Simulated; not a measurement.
**Mo2HO6: bonding charge in real space**

For Mo2HO6 at its listed geometry, this session asks how the density differs from that of free atoms, which states sit where and how the functional moves the density.

Program: an electronic-structure code. Level of theory: DFT r2SCAN, scalar-relativistic, plane waves, PAW. These are calculated values, not measurements.

## 1. The starting structure

Symmetry: P1, No. 1, triclinic system. Conventional cell: a = 3.812 Å, b = 3.850 Å, c = 8.153 Å, α = 77.05°, β = 88.90°, γ = 89.52°. Around H (site symmetry 1) lie 1 O at 0.99 Å. Around Mo (site symmetry 1) lie 5 O at 1.90 to 1.97 Å. Around Mo (site symmetry 1) lie 5 O at 1.71 to 1.99 Å. Around O (site symmetry 1) lie 2 Mo at 1.98 to 1.99 Å. O (site symmetry 1) is surrounded by 2 Mo at 1.96 to 1.97 Å. O (site symmetry 1) has 2 Mo at 1.91 to 1.94 Å as nearest neighbours. Around O (site symmetry 1) lie 2 Mo at 1.91 to 1.96 Å. O (site symmetry 1) has 1 H at 0.99 Å as nearest neighbours. Only part of the 9 independent sites is listed.

Structure file:

```cif
data_structure
_symmetry_space_group_name_H-M 'P 1'
_symmetry_Int_Tables_number 1
_cell_length_a 3.8116
_cell_length_b 3.8504
_cell_length_c 8.1533
_cell_angle_alpha 77.055
_cell_angle_beta 88.905
_cell_angle_gamma 89.520
_cell_volume 116.59
loop_
_atom_site_label
_atom_site_type_symbol
_atom_site_fract_x
_atom_site_fract_y
_atom_site_fract_z
_atom_site_occupancy
H1 H 0.61202 0.97560 0.46889 1
Mo1 Mo 0.74290 0.91447 0.17730 1
Mo2 Mo 0.25080 0.09306 0.81381 1
O1 O 0.74801 0.05448 0.88338 1
O2 O 0.24432 0.93993 0.11701 1
O3 O 0.74658 0.41159 0.17517 1
O4 O 0.24647 0.57493 0.83978 1
O5 O 0.70605 0.78750 0.41539 1
O6 O 0.27128 0.18549 0.59833 1
```

The structure comes from the Materials Project (structure only).

## 2. The base run

File input.yaml:

```yaml
crystal:
  lattice:
    - [3.811558, 0.0, 0.0]
    - [0.032279, 3.850244, 0.0]
    - [0.155825, 1.825242, 7.944813]
  atoms:
    - { symbol: H, position: [0.612018, 0.975599, 0.468892] }
    - { symbol: Mo, position: [0.742898, 0.914469, 0.177295], spin: 1.0 }
    - { symbol: Mo, position: [0.250797, 0.093062, 0.813809] }
    - { symbol: O, position: [0.748013, 0.054478, 0.883384] }
    - { symbol: O, position: [0.24432, 0.939935, 0.11701] }
    - { symbol: O, position: [0.746577, 0.411592, 0.175174] }
    - { symbol: O, position: [0.246466, 0.574933, 0.839776] }
    - { symbol: O, position: [0.706049, 0.787498, 0.415385] }
    - { symbol: O, position: [0.271279, 0.18549, 0.59833] }
magnetization:
  spin_polarized: true
basis:
  ecutwfc: 500
  fft_grid_basis: typed
kpoints:
  mp_grid: { grid: [8, 8, 4] }
hamiltonian:
  xc: r2scan
  pseudopotentials: { kind: paw }
scf:
  occupations: { method: gaussian, width: 0.05 }
output:
  forces: true
  stress: true
  eigenvalues: true
  bader: true
  write_density: true
  volumetric_format: npy
  populations: true
  elf: true
```

Started as:

```console
$ dft run input.yaml --threads 2 --pin off --max-ram 4096MiB --backend cpu --events-out ev --progress --plain --runs-dir out
```

The log of the run, cut to the lines that bear on the results:

```text
Warning: RAYON_NUM_THREADS=2 ignored (pool sized by the plan → 2); use --threads N
[...]
Pseudopotentials: kind: paw
Pseudopotential: H, paw, valence charge 1, recommended cutoff 500 eV (meta_gga), H.paw
Pseudopotential: Mo, paw, valence charge 14, recommended cutoff 500 eV (meta_gga), Mo.paw
Pseudopotential: O, paw, valence charge 6, recommended cutoff 500 eV (meta_gga), O.paw
Functional definition: r2SCAN
[...]
Crystal: 9 atoms, lattice volume = 116.594 Å³
Basis set: ecut = 500 eV, 2931 PW (Γ), exchange–correlation on 120×120×240 points (64 copies of the dense FFT grid, shifted against one another)
Bands: 42, of which v1, the nominal top of the filled ones, is band 33 counted from 1 (32 counted from 0)
[...]
     1     Mo     12.3329     0.2395
     2     Mo     12.3036    -0.0276
     3      O      6.6719     0.0014
     4      O      6.6432    -0.0062
     5      O      6.5502    -0.0246
     6      O      6.6100     0.0003
     7      O      6.5496     0.0092
     8      O      6.3925     0.0019
  spilling = 0.005510 (of n_electrons = 65.000000)
--- Bader charges: 9 sites ---
  site symbol  charge [e]  shift [e]    m [muB]
     0      H      0.6296     0.0016     0.0032
     1     Mo      2.6766     0.0048     0.2219
     2     Mo      2.7423     0.0071    -0.0256
     3      O     -1.1188     0.0009     0.0029
     4      O     -1.0996     0.0012    -0.0029
     5      O     -0.9909     0.0021    -0.0103
     6      O     -1.0315     0.0017    -0.0014
     7      O     -1.0211     0.0001     0.0132
     8      O     -0.7866     0.0044     0.0017
  estimated error of the sums over rays = 3.5e-4 e
```

It took 13 min on 2 threads of Arm Neoverse N1, shared host; peak memory 1.4 GiB.

## 3. The fields of the base run

Density in a lattice plane of the grid's cell (edges 3.81 and 8.15 Å, at 0.940 of the third edge), which holds H and Mo and O.

Ten even steps from ' ' (0.01 e/Å³) to '@' (6.79 e/Å³):
```
                ..::..  
    ..::..    ..--++--..
  ..==++==..  ..::--::..
  ..--==--..            
    ......              
                        
                        
                        
                        
              ....      
              ::--..    
              ..--::..  
                ......  
                ....    
              ..--==--..
    ......  ..==%%@@%%--
..::**%%++....==%%@@%%--
  ::##@@**::  ..--++--..
  ..::--::              
                        
```
Columns run along the first of these edges and rows up along the second, over one cell in 12 and 20 even steps from the bottom left corner. Atoms in the plane (fractional): H at (0.61, 0.47), Mo at (0.74, 0.18), O at (0.24, 0.12).

ELF in the same plane.

Values, 12 rows by 6 columns:
```
0.25 0.30 0.28 0.27 0.81 0.81
0.15 0.68 0.69 0.15 0.79 0.79
0.07 0.29 0.29 0.07 0.20 0.22
0.15 0.44 0.49 0.24 0.02 0.01
0.08 0.55 0.58 0.10 0.06 0.01
0.02 0.07 0.05 0.56 0.92 0.42
0.34 0.01 0.04 0.65 0.82 0.72
0.24 0.02 0.03 0.40 0.62 0.59
0.06 0.46 0.36 0.09 0.65 0.62
0.21 0.78 0.79 0.22 0.62 0.67
0.32 0.72 0.74 0.26 0.48 0.49
0.06 0.43 0.43 0.06 0.45 0.42
```
Columns run along the first of these edges and rows up along the second, over one cell in 6 and 12 even steps from the bottom left corner. Atoms in the plane (fractional): H at (0.61, 0.47), Mo at (0.74, 0.18), O at (0.24, 0.12).

Both are smooth fields of the valence electrons: close to the nuclei they are not physical.

Spin density (up less down) in a lattice plane of the grid's cell (edges 3.81 and 8.15 Å, at 0.940 of the third edge), which holds H and Mo and O.

Ten even steps from '0' (-0.01 e/Å³) to '9' (0.08 e/Å³):
```
111111111111
111111111111
100100111111
100100111111
111111111111
111111111111
111111111111
111111111111
111111111111
111111122111
111111122211
111111112211
111111111111
111111122221
111111249941
111111127941
110001125841
110001112332
111111111111
111111111111
```
Columns run along the first of these edges and rows up along the second, over one cell in 12 and 20 even steps from the bottom left corner. Atoms in the plane (fractional): H at (0.61, 0.47), Mo at (0.74, 0.18), O at (0.24, 0.12).

The highest ELF values outside the cores: 0.99 at H; 0.90 beside O, off the lines to its neighbours, 0.6 Å from O; 0.84 in the shell around O, 0.6 Å from O.

The reference for the deformation density is the superposition of neutral spherical atoms (taken from a run stopped after its first cycle, not shown).

Deformation density: the crystal less neutral atoms. These are valence pseudo-densities (PAW): inside the atomic spheres they are not the true ones.

Deformation density in a lattice plane of the grid's cell (edges 3.81 and 8.15 Å, at 0.940 of the third edge), which holds H and Mo and O.

Ten even steps from ' ' (-0.28 e/Å³) to '@' (0.56 e/Å³):
```
--::::::::::--====++====
--..  ..  ..--==++++++==
--..    ....--==++++++==
::..........::----------
::::..  ....::----------
------------------------
------------------------
--------------::::------
------------::::::::----
----------::::--==------
----------::--%%@@++----
--------------==++==----
--------------==++++==--
::--------------------::
::--------::..          
::========--..  --::--  
--**++==++++::  ..::..  
--++----==++--    ..    
--==++++++==--::..::..::
------==----------==----
```
Columns run along the first of these edges and rows up along the second, over one cell in 12 and 20 even steps from the bottom left corner. Atoms in the plane (fractional): H at (0.61, 0.47), Mo at (0.74, 0.18), O at (0.24, 0.12).

- H–O (0.99 Å): Δρ is +0.47 e/Å³ at the midpoint, with a peak of 0.74 e/Å³ 0.3 Å from H: charge gathers in the bond, as in covalent bonding.
- Mo–O (1.71 Å): Δρ is +0.12 e/Å³ at the midpoint.
- Mo–O (1.90 Å): Δρ is +0.06 e/Å³ at the midpoint.
- In all about 0.30 e an atom is rearranged against the free atoms.
- Bader charges: H +0.63, Mo +2.68 to +2.74 and O −1.12 to −0.79 e.

## 4. Energy-resolved densities and projections

The windows are set from the levels of the base run, in eV from its Fermi level.

File input.yaml:

```yaml
crystal:
  lattice:
    - [3.811558, 0.0, 0.0]
    - [0.032279, 3.850244, 0.0]
    - [0.155825, 1.825242, 7.944813]
  atoms:
    - { symbol: H, position: [0.612018, 0.975599, 0.468892] }
    - { symbol: Mo, position: [0.742898, 0.914469, 0.177295], spin: 0.13 }
    - { symbol: Mo, position: [0.250797, 0.093062, 0.813809], spin: -0.01 }
    - { symbol: O, position: [0.748013, 0.054478, 0.883384] }
    - { symbol: O, position: [0.24432, 0.939935, 0.11701], spin: -0.01 }
    - { symbol: O, position: [0.746577, 0.411592, 0.175174], spin: -0.02 }
    - { symbol: O, position: [0.246466, 0.574933, 0.839776] }
    - { symbol: O, position: [0.706049, 0.787498, 0.415385] }
    - { symbol: O, position: [0.271279, 0.18549, 0.59833] }
magnetization:
  spin_polarized: true
basis:
  ecutwfc: 500
  fft_grid_basis: typed
kpoints:
  mp_grid: { grid: [8, 8, 4] }
hamiltonian:
  xc: r2scan
  pseudopotentials: { kind: paw }
scf:
  occupations: { method: gaussian, width: 0.05 }
  n_extra_bands: 11
output:
  forces: true
  stress: false
  eigenvalues: true
  bader: false
  write_density: false
  volumetric_format: npy
  populations: true
  band_densities:
    - { e_range: [-0.25, 0.25] }
    - { e_range: [-1.2, 0.0] }
    - { e_range: [0.0, 1.2] }
    - { e_range: [-8.46, -1.67] }
    - { e_range: [-21.19, -18.59] }
  dos:
    e_range: [-30, 8]
    de: 0.02
    method: { smearing: { sigma: 0.03, scheme: gaussian } }
    projected: { site_lists: { H: [H], Mo: [Mo], O: [O] } }
checkpoint:
  read: start.run
  write: ck
  compress: false
  write_wavefunctions: false
  write_every: 100000
```

Started as:

```console
$ dft run input.yaml --threads 2 --pin off --max-ram 4096MiB --backend cpu --events-out ev --progress --plain --runs-dir out
```

The log of the run:

```text
Warning: checkpoint.read: spin seed differs: saved d75785b8444c…, current 664c4074015f…; the loaded state replaces the seed-built initial guess (but the starting_ns of a DFT+U solve that opens without the state's occupation matrices), so the run may converge into the producing seed's basin, or, where the symmetry group that follows from this deck's starting moments and starting_ns does not hold the saved magnetisation, lose that magnetisation at its first build. Where atoms have moved since the state was saved, this difference can also decide whether moments are moved with them. A self-consistent run of this deck without the state starts from its starting moments and, under a DFT+U term, its starting_ns
Warning: RAYON_NUM_THREADS=2 ignored (pool sized by the plan → 2); use --threads N
scf.n_extra_bands = 11 over 33 filled bands (N_el = 65.0): the run solves 44 bands
Engine: dft, aarch64-unknown-linux-gnu
[... 5 set-up lines as earlier in the session ...]
  parameter k0 = 0.174
  parameter k1 = 0.065
  parameter a1 = 4.9479
  exchange = r2scan_x(k0 = k0, k1 = k1, a1 = a1)
  correlation = r2scan_c
Crystal: 9 atoms, lattice volume = 116.594 Å³
Basis set: ecut = 500 eV, 2931 PW (Γ), exchange–correlation on 120×120×240 points (64 copies of the dense FFT grid, shifted against one another)
Bands: 44, of which v1, the nominal top of the filled ones, is band 33 counted from 1 (32 counted from 0)
Symmetry: 1 space group operations
Space group: P1 (ITA 1), of the structure as read, at distance tolerance 4.9e-5 Å
Magnetic group: BNS 1.1 (UNI 1), of the structure as read, at distance tolerance 4.9e-5 Å
k-points: 132 of 256 (time reversal used)
Non-local potential: H, projectors of the file, l = 0: 2, l = 1: 1
Non-local potential: Mo, projectors of the file, l = 0: 3, l = 1: 2, l = 2: 2, l = 3: 1
Non-local potential: O, projectors of the file, l = 0: 2, l = 1: 2, l = 2: 1
PAW form: soft (Blöchl's): semilocal exchange-correlation on the pseudo side does not see the compensation charge
PAW frozen core: Mo, regenerated for the run's functional (the file was generated under x = pbe(κ = 0.804, μ = 0.2195149727645171), c = pbe(β = 0.06672455060314922))
PAW frozen core: O, regenerated for the run's functional (the file was generated under x = pbe(κ = 0.804, μ = 0.2195149727645171), c = pbe(β = 0.06672455060314922))
PAW one-centre angular grid: H, 302 points (default); XC on 160 Gauss nodes
PAW one-centre angular grid: Mo, 590 points (default); XC on 160 Gauss nodes
PAW one-centre angular grid: O, 302 points (default); XC on 160 Gauss nodes
Initial density: read from a saved state, or passed on in memory by an earlier SCF of this step, an earlier step, the calling program or the single point that the run made first
Stability of the state it starts from, as read at its close in the collinear treatment: not read, because the mixer in use, unlike msr1, does not test its closes by its own steps (another_mixer); its run was given moments
Starting moments: Σ|m| = 0.17 μB on 4 of 9 sites; this step starts from the density that it was given
Initial wavefunctions: pseudopotential atomic-orbital guess
Functional: x = r2scan, c = r2scan; τ floored in thin density (d = 2e-4 eV/Å³)
iter 1 solved again at ethr=6.45e-8 eV; its pass at ethr=3.10e-3 eV (dr2=4.19e-5 eV) is discarded
SCF iter   1: F=—  HF=-13363.441596 eV  |F-HF|=—  |Δ(HF+E_count)|=         —  Δρ=5.08e-7 (↑4.32e-7 ↓5.08e-7)  dr2=9.40e-10  dr2_τ=1.89e-11  dr2_m=4.10e-11  M=0.203 μB ∫|m|=0.328 μB  β_m=1.20  ethr=6.45e-8  ⟨swp⟩=4.1  Hψ=82196  notcnv=0
eigensolver tolerance schedule: the retry pair's looser diagonalisation over-reported the residual by 44632.59 of it (diagonalisation noise at 13.07 of the residual, at the tolerance the schedule requests for it); recorded, not acted on — ethr = c·dr2/N_el stays at c = 1.0e-1
preconditioner: auto → none  [metal: Δε(μ)=0.007 eV  Ē_g=12.306 eV  σ=0.050 eV  W_gap=0.08  n_scr=32 (ndim 8)  ℏωp=24.1 eV  f_vac=0.175  D(μ)=1.05/eV (n_scr^D=2)]
SCF iter   2: F=-13363.441596 eV  HF=-13363.441596 eV  |F-HF|=2.53e-10  |Δ(HF+E_count)|=   2.92e-9  Δρ=3.41e-7 (↑3.41e-7 ↓2.47e-7)  dr2=6.05e-10  dr2_τ=2.52e-11  dr2_m=1.26e-11  M=0.203 μB ∫|m|=0.328 μB  ethr=1.45e-12  ⟨swp⟩=7.7  Hψ=44616  notcnv=0
SCF 1 converged in 2 iterations: F = -13363.441596 eV  dr2 = 6.05e-10
this state was not tested for a lower state beside it, because the mixer in use, unlike msr1, does not test its closes by its own steps (another_mixer; see scf.mixing.algorithm and scf.lower_state_search)
SCF converged after 2 iterations
Magnetization: 0.2029 μB (32.6014 up, 32.3986 down)
Absolute magnetization: 0.3287 μB (∫|ρ↑−ρ↓|, with the PAW one-centre terms)
Spin contamination: 0.0262 ħ² per cell (⟨S²⟩ above its minimum at these occupations)
Per-site moments (μB) at R_I (Å): [(0.0027669510841768427, 0.40721953283796264), (0.1343293431310206, 0.7818557096087657), (-0.01262193817248953, 0.7066155981522553), (0.0014317906410849512, 0.8181793605930334), (-0.005079849981631002, 0.8093340083497509), (-0.01932572626421168, 0.7880727150531568), (-0.00013621371555590472, 0.7894718088986636), (0.003500671190994254, 0.40721953283796264), (0.001353220237171265, 0.7066155981522553)]
Free energy (F): -13363.441596 eV
Harris-Foulkes:  -13363.441596 eV  (|F-HF|=2.53e-10)
Internal energy: -13363.440280 eV  (E = F + TS)
E sigma→0 (E₀):  -13363.440938 eV
Entropy (-TS):   -0.001316 eV (-0.146 meV/atom)
Fermi energy:    6.532142 eV
--- Per-component energies (eV) ---
  E_band       = -718.208784
  E_kinetic    = 1926.323874
  E_local      = -6235.106987  (includes V_loc(G=0)·N_el)
  E_nonlocal   = 562.452595
  E_hartree    = 2301.260500
  E_xc         = -797.115720
  E_vxc        = -1147.040803  (∫ρ·V_xc dr)
  E_paw        = -7388.967950  (= ΣΔE_a)
  E_vpaw       = -503.228746  (= ΣTr[D̂ρ^β])
  E_aug_tail   = 0.005763  (compensation charges beyond the density's cutoff)
  E_vtau       = 75.864607  (kinetic-family band-sum trace: ∫τ·v_τ [+ j·A + Jᵃ·Aᵃ] dr)
  E_ewald      = -3731.658301
  E_core_change = -0.634053  (= ΣΔE_core)
  E_smearing   = -0.001316  (= −TS)
  E_closure    = -0.000000  (closes the sum)
  Σ components = -13363.441596   (vs F -13363.441596, Δ=0.00e0)
--- Forces (eV/Å), atoms counted from 1 ---
  atom   1  H      0.21592047    -0.26710152    -0.12778453
  atom   2  Mo     0.02863343    -0.06384062     0.19061470
  atom   3  Mo     0.06998168     0.04698931    -1.36774614
  atom   4  O      0.03381228     0.00518396     0.40890727
  atom   5  O     -0.12849289     0.03353879     0.28182239
  atom   6  O     -0.07529296    -0.03914094     0.18033381
  atom   7  O      0.04766283    -0.12978920     0.03478966
  atom   8  O     -0.16125597     0.41777081    -1.31590105
  atom   9  O     -0.03095182    -0.00362295     1.71502829
  max |Σ_I F_I| component: 6.44e-5 eV/Å
--- Band table (eV; the first three rows and the last of 264) ---
  k-point 0 ↑: bands = ["-58.8978", "-58.6999", "-32.4202", "-32.2956", "-32.1858", "-32.0667", "-31.8956", "-31.8490", "-14.6309", "-14.1667", "-13.7116", "-13.5903", "-13.2089", "-12.8185", "-1.6306", "-0.3808", "-0.2417", "1.1671", "1.1919", "1.5619", "2.0391", "2.2262", "2.3574", "2.4223", "2.7030", "2.8889", "3.1288", "3.4478", "3.5553", "3.6761", "3.7756", "4.0486", "5.2695", "5.6007", "6.0140", "8.0431", "8.0536", "9.1011", "9.2788", "9.4586", "10.1408", "11.2560", "12.0549", "14.6099"]
  k-point 1 ↑: bands = ["-58.8978", "-58.6999", "-32.4201", "-32.2958", "-32.1858", "-32.0667", "-31.8956", "-31.8490", "-14.6112", "-14.1919", "-13.7131", "-13.5891", "-13.2079", "-12.8148", "-1.5501", "-0.3804", "-0.3210", "1.1322", "1.1903", "1.5781", "2.0083", "2.2173", "2.3350", "2.4912", "2.6631", "2.8439", "3.1701", "3.4703", "3.5538", "3.6798", "3.7888", "4.0380", "5.2695", "5.6011", "6.0216", "8.0258", "8.0567", "9.1216", "9.3174", "9.4836", "10.1543", "11.5086", "11.9898", "13.7689"]
  k-point 2 ↑: bands = ["-58.8978", "-58.6999", "-32.4199", "-32.2959", "-32.1858", "-32.0667", "-31.8956", "-31.8490", "-14.5889", "-14.2197", "-13.7145", "-13.5881", "-13.2070", "-12.8112", "-1.4551", "-0.4501", "-0.3443", "1.1010", "1.1735", "1.6051", "1.9975", "2.2044", "2.3022", "2.5769", "2.6384", "2.7685", "3.2102", "3.4844", "3.5536", "3.6876", "3.7999", "4.0263", "5.2695", "5.6015", "6.0291", "8.0089", "8.0597", "9.1381", "9.3513", "9.5186", "10.1893", "11.6418", "12.2207", "13.0221"]
  k-point 131 ↓: bands = ["-58.7197", "-58.6915", "-32.4121", "-32.1986", "-32.0487", "-31.9779", "-31.9677", "-31.8679", "-14.4569", "-13.2255", "-13.0521", "-12.7482", "-12.4165", "-12.0899", "-1.8329", "-1.6076", "-1.3247", "-0.8043", "-0.5834", "-0.4241", "-0.2156", "0.4772", "0.5931", "0.7260", "1.3573", "1.7430", "2.7718", "3.0535", "3.2109", "4.0639", "4.5991", "4.8288", "7.4154", "7.9783", "8.6999", "9.0025", "9.0441", "9.1606", "10.4209", "10.9485", "14.1430", "14.3374", "15.3970", "15.8060"]
--- Löwdin populations: 9 sites ---
  site symbol       q [e]    m [muB]
     0      H      0.5879     0.0038
     1     Mo     12.3330     0.2396
     2     Mo     12.3036    -0.0276
     3      O      6.6719     0.0014
     4      O      6.6432    -0.0062
     5      O      6.5502    -0.0246
     6      O      6.6100     0.0003
     7      O      6.5496     0.0092
     8      O      6.3925     0.0019
  spilling = 0.005510 (of n_electrons = 65.000000)
--- Band densities, each state counted as filled ---
  window                                       electrons  max residual (eV)  cut levels
  e_range: [-0.25, 0.25]             0.187500 + 0.308594             4.8e-4           0
  e_range: [-1.2, 0]                 0.578125 + 0.414062             7.1e-6           0
  e_range: [0, 1.2]                  1.921875 + 2.007812             5.0e-4           0
  e_range: [-8.46, -1.67]          18.000000 + 18.000000             4.7e-6           0
  e_range: [-21.19, -18.59]          6.000000 + 6.000000             4.7e-6           0
```

Wall time 3.5 min (2 threads of Arm Neoverse N1, shared host); peak memory 1.4 GiB.

```
window (eV from the Fermi level)                                        what it holds  electrons a cell         main Löwdin character
               −21.2 to −18.6 eV  a separate group of bands (semicore or deep states)             12.00                   O 2s (85 %)
                 −8.5 to −1.7 eV                            a separate group of bands             36.00  O 2p (80 %) and Mo 4d (20 %)
                  −1.2 to 0.0 eV         the filled states just under the Fermi level              0.99  Mo 4d (80 %) and O 2p (20 %)
               −0.25 to +0.25 eV                        the states at the Fermi level              0.50  Mo 4d (75 %) and O 2p (20 %)
                  0.0 to +1.2 eV           the empty states just over the Fermi level              3.93  Mo 4d (70 %) and O 2p (30 %)
```

Density of the states at the Fermi level, scaled to one electron a cell, in a lattice plane of the grid's cell (edges 3.81 and 8.15 Å, at 0.940 of the third edge), which holds H and Mo and O.

Values in 10⁻³ per Å³, 12 rows by 6 columns:
```
  3.24   5.24   7.98   3.29  13.79  13.13
 25 108.51 117.45  26.02   6.97   7.54
 11.80  27.09  20.53  12.43   0.95   0.90
  0.92   0.83   0.61   0.97   0.19   0.16
  0.07   0.16   0.25   0.38   0.55   0.16
  0.12   0.03   0.17   3.22  10.23   1.38
  0.11   0   0.06   1.91  22.89   4.71
  0.48   0.04   0.22   1.50   2.61   1.61
  4.24   0.23   0.82  12.41 127.63  61.79
  3.29   3.27   4.31   2.59 110.48  91.04
  1.46   8.08   4.89   1.48   8.30  14.29
  0.31   0.64   0.68   0.16   1.52   2.19
```
Columns run along the first of these edges and rows up along the second, over one cell in 6 and 12 even steps from the bottom left corner. Atoms in the plane (fractional): H at (0.61, 0.47), Mo at (0.74, 0.18), O at (0.24, 0.12).

Projected on a minimal set of atomic orbitals (Löwdin), they are Mo 4d (75 %) and O 2p (20 %). In space (atomic cells sized by Bader volumes) the density divides as Mo about 60 %, O about 40 % and H little. It nearly vanishes midway along Mo–O contacts. Its net spin polarisation is −24 % (up less down). The states are tightly held on the atoms.

(Part 1 of 2 ends here.)
